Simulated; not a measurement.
**C₂H₈BN (singlet): from a generated start to a stationary point**

Aim: relax a generated start of C₂H₈BN (singlet) and see which bonds hold.

Program: an electronic-structure code, Gaussian basis. Level of theory: RKS PBE0/def2-SVP. These are calculated values, not measurements.

## (1) Starting geometry

12 atoms, charge 0, spin multiplicity 1.

Atoms are counted from 1 here; the program's logs count them from 0.

Bond lengths: C1–C2 1.467 Å, C1–H5 1.145 Å, C1–H6 1.167 Å, C1–H7 1.129 Å, C2–B3 1.579 Å, C2–H8 1.065 Å, C2–H9 1.157 Å, B3–N4 1.503 Å, B3–H10 1.203 Å, N4–H11 1.103 Å, N4–H12 1.073 Å. Angles: C2–C1–H5 113.2°, C2–C1–H6 110.9°, C2–C1–H7 114.0°, H5–C1–H6 104.5°, H5–C1–H7 108.5°, H6–C1–H7 105.1°, C1–C2–B3 109.2°, C1–C2–H8 111.2°, C1–C2–H9 109.3°, B3–C2–H8 108.5°, B3–C2–H9 110.3°, H8–C2–H9 108.3°, C2–B3–N4 124.6°, C2–B3–H10 119.0°, N4–B3–H10 116.1°, B3–N4–H11 103.3°, B3–N4–H12 106.4°, H11–N4–H12 101.8°.

The start is a generated structure. Sticks and bond lists go by distance. 

## (2) Relaxation

Input file in.yaml:

```yaml
crystal:
  periodic: [false, false, false]
  atoms:
    - {symbol: C, position_ang: [-0.685500, 1.376800, -0.120400]}
    - {symbol: C, position_ang: [-0.208800, 0.220300, 0.646200]}
    - {symbol: B, position_ang: [0.927300, -0.512500, -0.170400]}
    - {symbol: N, position_ang: [0.884600, -1.956900, -0.585400]}
    - {symbol: H, position_ang: [-1.150600, 1.089700, -1.126900]}
    - {symbol: H, position_ang: [-1.541500, 1.929500, 0.449000]}
    - {symbol: H, position_ang: [0.102900, 2.164900, -0.301900]}
    - {symbol: H, position_ang: [-0.997300, -0.473200, 0.826500]}
    - {symbol: H, position_ang: [0.198800, 0.581000, 1.667300]}
    - {symbol: H, position_ang: [1.951000, 0.075300, -0.402500]}
    - {symbol: H, position_ang: [-0.061400, -2.030700, -1.147700]}
    - {symbol: H, position_ang: [0.657400, -2.519300, 0.300100]}
basis:
  gaussian: {orbitals: def2-SVP}
hamiltonian: {xc: pbe0}
relax: {f_tol: 0.01, max_steps: 150}
```

Started as:

```bash
> dft run in.yaml --threads 1 --pin off --events-out ev --progress --plain --max-ram 16896MiB --backend cuda --devices 0, --max-vram 18GiB
```

Log:

```text
Functional definition: PBE0
  name "PBE0"
  cite "Adamo & Barone, J. Chem. Phys. 110, 6158 (1999) doi:10.1063/1.478522"
  cite "Perdew, Burke & Ernzerhof, Phys. Rev. Lett. 77, 3865 (1996) doi:10.1103/PhysRevLett.77.3865"
  parent pbe
  parameter a = 0.25
  parameter kappa = 0.804
  parameter beta = 0.06672455060314922
  exchange = (1 - a)*pbe_x(kappa = kappa, mu = beta*pi^2/3) + a*exact_x
  correlation = pbe_c(beta = beta)
1098 factors; integrals over basis functions are off by at most 3.1e-4 eV
mean field evaluation 1: about -4353.3098 eV, gradient 6.0e1 eV
mean field evaluation 2: about -4348.8049 eV, gradient 7.3e1 eV
mean field evaluation 4: about -4361.7892 eV, gradient 2.8e0 eV
mean field evaluation 8: about -4361.8040 eV, gradient 1.1e-1 eV
mean field evaluation 16: about -4361.8041 eV, gradient 1.9e-5 eV
mean field -4361.80405907 eV, -160.2933426337 hartree, gradient 1.9e-5 eV, S^2 0.000000; 0 other end points of the search recorded, 0 dependent functions left out
the calculation of the forces begins
reference -4361.80408516 eV, -160.2933435925 hartree; 16, 16 occupied and 80, 80 virtual orbitals, 1098 factors
relax step   1: F+E_penalty+E_count = -4361.80405907 eV  Δ(F+E_penalty+E_count) = +0.000e0 eV  max|allowed force component| = 2.810e0 eV/Å  Δτ_max = 0.0000 Å  (25 SCF iters, accepted)
these checks for a lower state are left out or cut short: starts, cluster_reference, orbital_swaps, neighbouring_geometries, increment
1098 factors; integrals over basis functions are off by at most 2.8e-4 eV
mean field -4362.11958763 eV, -160.3049380945 hartree, gradient 1.7e-5 eV, S^2 0.000000; 0 other end points of the search recorded, 0 dependent functions left out
the calculation of the forces begins
reference -4362.11961380 eV, -160.3049390563 hartree; 16, 16 occupied and 80, 80 virtual orbitals, 1098 factors
relax step   2: F+E_penalty+E_count = -4362.11958763 eV  Δ(F+E_penalty+E_count) = -3.155e-1 eV  max|allowed force component| = 1.555e0 eV/Å  Δτ_max = 0.1418 Å  (29 SCF iters, accepted)
these checks for a lower state are left out or cut short: starts, cluster_reference, orbital_swaps, neighbouring_geometries, increment
1098 factors; integrals over basis functions are off by at most 3.0e-4 eV
mean field -4362.23109847 eV, -160.3090360424 hartree, gradient 1.4e-5 eV, S^2 0.000000; 0 other end points of the search recorded, 0 dependent functions left out
the calculation of the forces begins
reference -4362.23112497 eV, -160.3090370162 hartree; 16, 16 occupied and 80, 80 virtual orbitals, 1098 factors
relax step   3: F+E_penalty+E_count = -4362.23109847 eV  Δ(F+E_penalty+E_count) = -1.115e-1 eV  max|allowed force component| = 5.419e-1 eV/Å  Δτ_max = 0.1083 Å  (27 SCF iters, accepted)
these checks for a lower state are left out or cut short: starts, cluster_reference, orbital_swaps, neighbouring_geometries, increment
1098 factors; integrals over basis functions are off by at most 3.0e-4 eV
mean field evaluation 32: about -4362.2920 eV, gradient 2.9e-1 eV
mean field -4362.29135153 eV, -160.3112503015 hartree, gradient 2.4e-5 eV, S^2 0.000000; 0 other end points of the search recorded, 0 dependent functions left out
the calculation of the forces begins
reference -4362.29137803 eV, -160.3112512753 hartree; 16, 16 occupied and 80, 80 virtual orbitals, 1098 factors
relax step   4: F+E_penalty+E_count = -4362.29135153 eV  Δ(F+E_penalty+E_count) = -6.025e-2 eV  max|allowed force component| = 5.719e-1 eV/Å  Δτ_max = 0.1951 Å  (28 SCF iters, accepted)
these checks for a lower state are left out or cut short: starts, cluster_reference, orbital_swaps, neighbouring_geometries, increment
1098 factors; integrals over basis functions are off by at most 2.9e-4 eV
mean field -4362.38071331 eV, -160.3145342862 hartree, gradient 2.2e-5 eV, S^2 0.000000; 0 other end points of the search recorded, 0 dependent functions left out
the calculation of the forces begins
reference -4362.38073978 eV, -160.3145352589 hartree; 16, 16 occupied and 80, 80 virtual orbitals, 1098 factors
relax step   5: F+E_penalty+E_count = -4362.38071331 eV  Δ(F+E_penalty+E_count) = -8.936e-2 eV  max|allowed force component| = 1.260e0 eV/Å  Δτ_max = 0.1957 Å  (27 SCF iters, accepted)
these checks for a lower state are left out or cut short: starts, cluster_reference, orbital_swaps, neighbouring_geometries, increment
1098 factors; integrals over basis functions are off by at most 3.0e-4 eV
mean field -4362.56138831 eV, -160.3211739700 hartree, gradient 1.1e-5 eV, S^2 0.000000; 0 other end points of the search recorded, 0 dependent functions left out
the calculation of the forces begins
reference -4362.56141472 eV, -160.3211749405 hartree; 16, 16 occupied and 80, 80 virtual orbitals, 1098 factors
relax step   6: F+E_penalty+E_count = -4362.56138831 eV  Δ(F+E_penalty+E_count) = -1.807e-1 eV  max|allowed force component| = 1.960e0 eV/Å  Δτ_max = 0.1957 Å  (27 SCF iters, accepted)
these checks for a lower state are left out or cut short: starts, cluster_reference, orbital_swaps, neighbouring_geometries, increment
1098 factors; integrals over basis functions are off by at most 3.1e-4 eV
mean field -4362.89652278 eV, -160.3334899347 hartree, gradient 7.5e-6 eV, S^2 0.000000; 0 other end points of the search recorded, 0 dependent functions left out
the calculation of the forces begins
reference -4362.89654922 eV, -160.3334909062 hartree; 16, 16 occupied and 80, 80 virtual orbitals, 1098 factors
relax step   7: F+E_penalty+E_count = -4362.89652278 eV  Δ(F+E_penalty+E_count) = -3.351e-1 eV  max|allowed force component| = 1.636e0 eV/Å  Δτ_max = 0.2000 Å  (27 SCF iters, accepted)
these checks for a lower state are left out or cut short: starts, cluster_reference, orbital_swaps, neighbouring_geometries, increment
1098 factors; integrals over basis functions are off by at most 3.1e-4 eV
mean field evaluation 64: about -4363.2330 eV, gradient 7.1e-6 eV
mean field -4363.23299422 eV, -160.3458550322 hartree, gradient 7.2e-6 eV, S^2 0.000000; 0 other end points of the search recorded, 0 dependent functions left out
the calculation of the forces begins
reference -4363.23302056 eV, -160.3458560002 hartree; 16, 16 occupied and 80, 80 virtual orbitals, 1098 factors
relax step   8: F+E_penalty+E_count = -4363.23299422 eV  Δ(F+E_penalty+E_count) = -3.365e-1 eV  max|allowed force component| = 9.116e-1 eV/Å  Δτ_max = 0.2000 Å  (27 SCF iters, accepted)
these checks for a lower state are left out or cut short: starts, cluster_reference, orbital_swaps, neighbouring_geometries, increment
1098 factors; integrals over basis functions are off by at most 3.8e-4 eV
mean field -4363.45931792 eV, -160.3541722747 hartree, gradient 7.9e-6 eV, S^2 0.000000; 0 other end points of the search recorded, 0 dependent functions left out
the calculation of the forces begins
reference -4363.45934433 eV, -160.3541732451 hartree; 16, 16 occupied and 80, 80 virtual orbitals, 1098 factors
relax step   9: F+E_penalty+E_count = -4363.45931792 eV  Δ(F+E_penalty+E_count) = -2.263e-1 eV  max|allowed force component| = 9.373e-1 eV/Å  Δτ_max = 0.2000 Å  (27 SCF iters, accepted)
these checks for a lower state are left out or cut short: starts, cluster_reference, orbital_swaps, neighbouring_geometries, increment
1098 factors; integrals over basis functions are off by at most 3.1e-4 eV
mean field -4363.55093593 eV, -160.3575391744 hartree, gradient 1.2e-5 eV, S^2 0.000000; 0 other end points of the search recorded, 0 dependent functions left out
the calculation of the forces begins
reference -4363.55096220 eV, -160.3575401398 hartree; 16, 16 occupied and 80, 80 virtual orbitals, 1098 factors
relax step  10: F+E_penalty+E_count = -4363.55093593 eV  Δ(F+E_penalty+E_count) = -9.162e-2 eV  max|allowed force component| = 3.785e-1 eV/Å  Δτ_max = 0.2000 Å  (26 SCF iters, accepted)
these checks for a lower state are left out or cut short: starts, cluster_reference, orbital_swaps, neighbouring_geometries, increment
1098 factors; integrals over basis functions are off by at most 3.4e-4 eV
mean field -4363.42158609 eV, -160.3527856554 hartree, gradient 8.6e-6 eV, S^2 0.000000; 0 other end points of the search recorded, 0 dependent functions left out
the calculation of the forces begins
reference -4363.42161264 eV, -160.3527866311 hartree; 16, 16 occupied and 80, 80 virtual orbitals, 1098 factors
relax step  11: F+E_penalty+E_count = -4363.42158609 eV  Δ(F+E_penalty+E_count) = +1.293e-1 eV  max|allowed force component| = 1.353e0 eV/Å  Δτ_max = 0.2000 Å  (26 SCF iters, rejected (line search))
these checks for a lower state are left out or cut short: starts, cluster_reference, orbital_swaps, neighbouring_geometries, increment
1098 factors; integrals over basis functions are off by at most 3.5e-4 eV
mean field -4363.56973545 eV, -160.3582300442 hartree, gradient 7.2e-5 eV, S^2 0.000000; 0 other end points of the search recorded, 0 dependent functions left out
the calculation of the forces begins
reference -4363.56976171 eV, -160.3582310091 hartree; 16, 16 occupied and 80, 80 virtual orbitals, 1098 factors
relax step  12: F+E_penalty+E_count = -4363.56973545 eV  Δ(F+E_penalty+E_count) = -1.880e-2 eV  max|allowed force component| = 4.672e-1 eV/Å  Δτ_max = 0.0955 Å  (23 SCF iters, accepted)
these checks for a lower state are left out or cut short: starts, cluster_reference, orbital_swaps, neighbouring_geometries, increment
1098 factors; integrals over basis functions are off by at most 3.4e-4 eV
mean field evaluation 96: about -4363.5750 eV, gradient 3.7e-5 eV
mean field -4363.57495887 eV, -160.3584220012 hartree, gradient 3.7e-5 eV, S^2 0.000000; 0 other end points of the search recorded, 0 dependent functions left out
the calculation of the forces begins
reference -4363.57498515 eV, -160.3584229668 hartree; 16, 16 occupied and 80, 80 virtual orbitals, 1098 factors
relax step  13: F+E_penalty+E_count = -4363.57495887 eV  Δ(F+E_penalty+E_count) = -5.223e-3 eV  max|allowed force component| = 2.041e-1 eV/Å  Δτ_max = 0.0484 Å  (23 SCF iters, accepted)
these checks for a lower state are left out or cut short: starts, cluster_reference, orbital_swaps, neighbouring_geometries, increment
1098 factors; integrals over basis functions are off by at most 3.4e-4 eV
mean field -4363.57631386 eV, -160.3584717962 hartree, gradient 3.3e-5 eV, S^2 0.000000; 0 other end points of the search recorded, 0 dependent functions left out
the calculation of the forces begins
reference -4363.57634014 eV, -160.3584727617 hartree; 16, 16 occupied and 80, 80 virtual orbitals, 1098 factors
relax step  14: F+E_penalty+E_count = -4363.57631386 eV  Δ(F+E_penalty+E_count) = -1.355e-3 eV  max|allowed force component| = 5.133e-2 eV/Å  Δτ_max = 0.0295 Å  (23 SCF iters, accepted)
these checks for a lower state are left out or cut short: starts, cluster_reference, orbital_swaps, neighbouring_geometries, increment
1098 factors; integrals over basis functions are off by at most 3.4e-4 eV
mean field -4363.57705735 eV, -160.3584991189 hartree, gradient 3.6e-5 eV, S^2 0.000000; 0 other end points of the search recorded, 0 dependent functions left out
the calculation of the forces begins
reference -4363.57708362 eV, -160.3585000843 hartree; 16, 16 occupied and 80, 80 virtual orbitals, 1098 factors
relax step  15: F+E_penalty+E_count = -4363.57705735 eV  Δ(F+E_penalty+E_count) = -7.435e-4 eV  max|allowed force component| = 1.965e-2 eV/Å  Δτ_max = 0.0332 Å  (22 SCF iters, accepted)
these checks for a lower state are left out or cut short: starts, cluster_reference, orbital_swaps, neighbouring_geometries, increment
1098 factors; integrals over basis functions are off by at most 3.5e-4 eV
mean field -4363.57754034 eV, -160.3585168684 hartree, gradient 3.1e-5 eV, S^2 0.000000; 0 other end points of the search recorded, 0 dependent functions left out
the calculation of the forces begins
reference -4363.57756662 eV, -160.3585178342 hartree; 16, 16 occupied and 80, 80 virtual orbitals, 1098 factors
relax step  16: F+E_penalty+E_count = -4363.57754034 eV  Δ(F+E_penalty+E_count) = -4.830e-4 eV  max|allowed force component| = 2.661e-2 eV/Å  Δτ_max = 0.0284 Å  (22 SCF iters, accepted)
these checks for a lower state are left out or cut short: starts, cluster_reference, orbital_swaps, neighbouring_geometries, increment
1098 factors; integrals over basis functions are off by at most 3.5e-4 eV
mean field -4363.57789075 eV, -160.3585297458 hartree, gradient 2.8e-5 eV, S^2 0.000000; 0 other end points of the search recorded, 0 dependent functions left out
the calculation of the forces begins
reference -4363.57791705 eV, -160.3585307124 hartree; 16, 16 occupied and 80, 80 virtual orbitals, 1098 factors
relax step  17: F+E_penalty+E_count = -4363.57789075 eV  Δ(F+E_penalty+E_count) = -3.504e-4 eV  max|allowed force component| = 2.651e-2 eV/Å  Δτ_max = 0.0402 Å  (23 SCF iters, accepted)
these checks for a lower state are left out or cut short: starts, cluster_reference, orbital_swaps, neighbouring_geometries, increment
1098 factors; integrals over basis functions are off by at most 3.5e-4 eV
mean field -4363.57795013 eV, -160.3585319278 hartree, gradient 3.0e-5 eV, S^2 0.000000; 0 other end points of the search recorded, 0 dependent functions left out
the calculation of the forces begins
reference -4363.57797645 eV, -160.3585328953 hartree; 16, 16 occupied and 80, 80 virtual orbitals, 1098 factors
relax step  18: F+E_penalty+E_count = -4363.57795013 eV  Δ(F+E_penalty+E_count) = -5.937e-5 eV  max|allowed force component| = 5.086e-2 eV/Å  Δτ_max = 0.0242 Å  (23 SCF iters, accepted)
these checks for a lower state are left out or cut short: starts, cluster_reference, orbital_swaps, neighbouring_geometries, increment
1098 factors; integrals over basis functions are off by at most 3.5e-4 eV
mean field -4363.57805190 eV, -160.3585356680 hartree, gradient 1.8e-5 eV, S^2 0.000000; 0 other end points of the search recorded, 0 dependent functions left out
the calculation of the forces begins
reference -4363.57807823 eV, -160.3585366354 hartree; 16, 16 occupied and 80, 80 virtual orbitals, 1098 factors
relax step  19: F+E_penalty+E_count = -4363.57805190 eV  Δ(F+E_penalty+E_count) = -1.018e-4 eV  max|allowed force component| = 2.132e-2 eV/Å  Δτ_max = 0.0052 Å  (21 SCF iters, accepted)
these checks for a lower state are left out or cut short: starts, cluster_reference, orbital_swaps, neighbouring_geometries, increment
1098 factors; integrals over basis functions are off by at most 3.5e-4 eV
mean field evaluation 128: about -4363.5799 eV, gradient 2.5e-1 eV
mean field -4363.57808888 eV, -160.3585370270 hartree, gradient 1.3e-5 eV, S^2 0.000000; 0 other end points of the search recorded, 0 dependent functions left out
the calculation of the forces begins
reference -4363.57811521 eV, -160.3585379943 hartree; 16, 16 occupied and 80, 80 virtual orbitals, 1098 factors
relax step  20: F+E_penalty+E_count = -4363.57808888 eV  Δ(F+E_penalty+E_count) = -3.698e-5 eV  max|allowed force component| = 1.081e-2 eV/Å  Δτ_max = 0.0051 Å  (21 SCF iters, accepted)
these checks for a lower state are left out or cut short: starts, cluster_reference, orbital_swaps, neighbouring_geometries, increment
1098 factors; integrals over basis functions are off by at most 3.5e-4 eV
mean field -4363.57809250 eV, -160.3585371598 hartree, gradient 4.5e-5 eV, S^2 0.000000; 0 other end points of the search recorded, 0 dependent functions left out
the calculation of the forces begins
reference -4363.57811883 eV, -160.3585381274 hartree; 16, 16 occupied and 80, 80 virtual orbitals, 1098 factors
relax step  21: F+E_penalty+E_count = -4363.57809250 eV  Δ(F+E_penalty+E_count) = -3.615e-6 eV  max|allowed force component| = 4.918e-3 eV/Å  Δτ_max = 0.0033 Å  (19 SCF iters, accepted)
1098 factors; integrals over basis functions are off by at most 3.5e-4 eV
mean field -4363.57809250 eV, -160.3585371598 hartree, gradient 4.5e-5 eV, S^2 0.000000; 1 other end points of the search recorded, 0 dependent functions left out
the calculation of the forces begins
reference -4363.57811883 eV, -160.3585381274 hartree; 16, 16 occupied and 80, 80 virtual orbitals, 1098 factors
Total energy: -4363.57811883 eV, -160.3585381274 hartree
Atom 0 at    -0.764270     1.511890    -0.023564 Å, force    -0.003548    -0.000965    -0.001454 eV/Å
Atom 1 at    -0.219055     0.248225     0.641897 Å, force     0.002871    -0.001702     0.000984 eV/Å
Atom 2 at     0.790669    -0.568089    -0.256739 Å, force    -0.001188     0.001984     0.001040 eV/Å
Atom 3 at     0.688645    -1.946255    -0.436065 Å, force     0.004918     0.000313     0.001341 eV/Å
Atom 4 at    -1.363141     1.273460    -0.917518 Å, force     0.000676     0.000084     0.000309 eV/Å
Atom 5 at    -1.409694     2.094049     0.653515 Å, force     0.000452    -0.000219    -0.000119 eV/Å
Atom 6 at     0.052120     2.174531    -0.352419 Å, force     0.000662    -0.001440     0.000772 eV/Å
Atom 7 at    -1.050140    -0.388505     0.996079 Å, force    -0.000945     0.002856    -0.000296 eV/Å
Atom 8 at     0.339934     0.538475     1.553059 Å, force     0.000079    -0.001846    -0.000571 eV/Å
Atom 9 at     1.711586    -0.003774    -0.816298 Å, force    -0.000753     0.000040    -0.000840 eV/Å
Atom 10 at     1.342723    -2.481447    -0.991299 Å, force    -0.000848    -0.000902    -0.000683 eV/Å
Atom 11 at    -0.042477    -2.507661    -0.016745 Å, force    -0.002375     0.001797    -0.000481 eV/Å
Dipole moment:    -0.061452    -0.384810    -0.000179 e Å
```

Run time: 18 s. Hardware: 1 × NVIDIA H100 80GB HBM3 with 1 thread of AMD EPYC 7R13 (Zen 3), shared host; peak host memory 0.77 GiB.

Relaxation path: (the energy doesn't fall at every step)

| step | energy from step 1 (eV) | largest force component (eV/Å) |
| --- | --- | --- |
| 1 | 0.0000 | 2.8102 |
| 2 | -0.3155 | 1.5545 |
| 3 | -0.4270 | 0.5419 |
| 4 | -0.4873 | 0.5719 |
| 5 | -0.5767 | 1.2600 |
| 6 | -0.7573 | 1.9605 |
| 7 | -1.0925 | 1.6362 |
| 8 | -1.4289 | 0.9116 |
| 9 | -1.6553 | 0.9373 |
| 10 | -1.7469 | 0.3785 |
| 11 | -1.6175 | 1.3531 |
| 12 | -1.7657 | 0.4672 |
| 13 | -1.7709 | 0.2041 |
| 14 | -1.7723 | 0.0513 |
| 15 | -1.7730 | 0.0196 |
| 16 | -1.7735 | 0.0266 |
| 17 | -1.7738 | 0.0265 |
| 18 | -1.7739 | 0.0509 |
| 19 | -1.7740 | 0.0213 |
| 20 | -1.7740 | 0.0108 |
| 21 | -1.7740 | 0.0049 |

Bonds that changed most:

| bond | before (Å) | after (Å) | change (Å) |
| --- | --- | --- | --- |
| B3–N4 | 1.503 | 1.394 | -0.110 |
| N4–H11 | 1.103 | 1.011 | -0.092 |
| C1–H6 | 1.167 | 1.102 | -0.065 |
| C1–C2 | 1.467 | 1.529 | +0.062 |
| N4–H12 | 1.073 | 1.013 | -0.061 |
| C2–H9 | 1.157 | 1.108 | -0.049 |
| C1–H5 | 1.145 | 1.102 | -0.043 |
| C2–H8 | 1.065 | 1.105 | +0.040 |

Mulliken charges at the end point, from the report:

| atom | value (e) |
| --- | --- |
| C1 | -0.10 |
| C2 | -0.14 |
| B3 | -0.06 |
| N4 | -0.10 |
| H5 | 0.04 |
| H6 | 0.03 |
| H7 | 0.05 |
| H8 | 0.02 |
| H9 | 0.05 |
| H10 | -0.04 |
| H11 | 0.13 |
| H12 | 0.13 |

At the end: Bond lengths: C1–C2 1.529 Å, C1–H5 1.102 Å, C1–H6 1.102 Å, C1–H7 1.102 Å, C2–B3 1.579 Å, C2–H8 1.105 Å, C2–H9 1.108 Å, B3–N4 1.394 Å, B3–H10 1.216 Å, N4–H11 1.011 Å, N4–H12 1.013 Å. Angles: C2–C1–H5 111.6°, C2–C1–H6 112.2°, C2–C1–H7 111.3°, H5–C1–H6 107.1°, H5–C1–H7 106.9°, H6–C1–H7 107.4°, C1–C2–B3 114.1°, C1–C2–H8 110.3°, C1–C2–H9 108.8°, B3–C2–H8 111.4°, B3–C2–H9 106.3°, H8–C2–H9 105.5°, C2–B3–N4 122.5°, C2–B3–H10 120.4°, N4–B3–H10 117.1°, B3–N4–H11 123.1°, B3–N4–H12 123.2°, H11–N4–H12 113.6°.

## (3) Summary of results

| quantity | value |
| --- | --- |
| steps | 21 |
| energy gained | 1.774 eV |
| shift from the start (rms) | 0.533 Å |
| total energy | -4363.5781 eV |
| dipole moment | 1.87 D |

The bonds of the start are those of the end. B3–N4 went from 1.503 to 1.394 Å. No vibrations were run, so this is a stationary point, not a proven minimum, and this spin need not be the ground state's.
